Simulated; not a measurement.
YbH3:

```
CELL_PARAMETERS angstrom
0.00000 2.60497 2.60497
2.60497 0.00000 2.60497
2.60497 2.60497 0.00000
ATOMIC_POSITIONS crystal
Yb 0.00000 0.00000 0.00000
H 0.50000 0.50000 0.50000
H 0.25000 0.25000 0.25000
H 0.75000 0.75000 0.75000
```

The cell comes from a database or a generator and needn't be the stable form of this composition.

Base run:

* Program: an electronic-structure code
* Functional: PBE
* Potentials or basis: built-in PAW
* Cutoff: 420 eV
* Density cutoff: 1680 eV
* k mesh: 9 × 9 × 9
* Occupations: fermi-dirac, width 0.05 eV
* Spin: collinear spin, ferromagnetic start
* Starting moments: [1.0, 0.0, 0.0, 0.0] μB

Its results: band gap on the k mesh none (metal or under the smearing width); pressure -5.4 GPa; net moment 0.17 μB per cell.

Problem. The run is repeated on the same cell with these changes: hubbard terms from none to Yb f U = 8 eV; hubbard projectors from none to ortho-atomic (the default). What comes out?

Solution. Band gap on the k mesh none (metal or under the smearing width); pressure -0.9 GPa; net moment 0.00 μB per cell.

Caveats: spin-orbit coupling is left out, which moves the levels of the heavy elements; without U or exact exchange the f levels are misplaced, which can close gaps and shift moments and volumes (some runs); the magnetic or orbital state may not be the lowest (some runs).

Not every run made on this cell is shown here.

Cost: of two timed runs behind this (inputs of 4 atoms), the shorter needed 5.9 s of wall time and the longer 54 s, on 2 threads of Arm Neoverse V2. Launch command: `dft run input.yaml --threads 2 --pin off --max-ram 5632MiB --backend cpu --events-out ev --progress --plain --runs-dir out`. The hosts were shared, and the program was a development build.
